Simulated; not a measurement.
# BaSr: the cost of one run


1 further run of the same task is left out (it didn't finish).

**1. Starting point**

The structure is orthorhombic, space group Cmmm (No. 65). Conventional cell: a = 5.017 Å, b = 6.931 Å, c = 6.921 Å, α = 90.00°, β = 90.00°, γ = 90.00°. Ba (site symmetry mmm) is surrounded by 4 Sr at 4.27 Å and 4 Ba at 4.28 Å. Sr (site symmetry mmm) has 4 Ba at 4.27 Å and 4 Sr at 4.28 Å as nearest neighbours.

Structure file:

```cif
data_structure
_symmetry_space_group_name_H-M 'P 1'
_symmetry_Int_Tables_number 1
_cell_length_a 4.2784
_cell_length_b 4.2784
_cell_length_c 6.9208
_cell_angle_alpha 90.000
_cell_angle_beta 90.000
_cell_angle_gamma 108.204
_cell_volume 120.34
loop_
_atom_site_label
_atom_site_type_symbol
_atom_site_fract_x
_atom_site_fract_y
_atom_site_fract_z
_atom_site_occupancy
Ba1 Ba 0.00000 0.00000 0.00000 1
Sr1 Sr 0.50000 0.50000 0.50000 1
```

The structure comes from the Materials Project (structure only).

**2. Functional and cell changed: PBE**

The change: strain xx, yy, zz, yz, xz, xy = -3.2, -3.2, -3.2, +0.0, +0.0, +0.0 %.

File input.yaml:

```yaml
crystal:
  lattice:
    - [2.4294308792, -3.3563432907, 0.0]
    - [2.4294308792, 3.3563432907, 0.0]
    - [0.0, 0.0, 6.7024051188]
  atoms:
    - { symbol: Ba, position: [0.0, 0.0, 0.0] }
    - { symbol: Sr, position: [0.5, 0.5, 0.5] }
basis:
  ecutwfc: 420
kpoints:
  mp_grid: { grid: [10, 10, 6] }
hamiltonian:
  xc: pbe
scf:
  occupations: { method: gaussian, width: 0.1 }
output:
  forces: true
  stress: true
  eigenvalues: true
```

The run is started by

```sh
> dft run input.yaml --threads 1 --pin off --max-ram 1331MiB --backend cpu --events-out ev --progress --plain --runs-dir out
```

**Question.** How long does this run take on 1 thread of an x86-64 CPU, shared host, and how much memory does it need?

About 20 s, with a peak of 0.49 GiB.
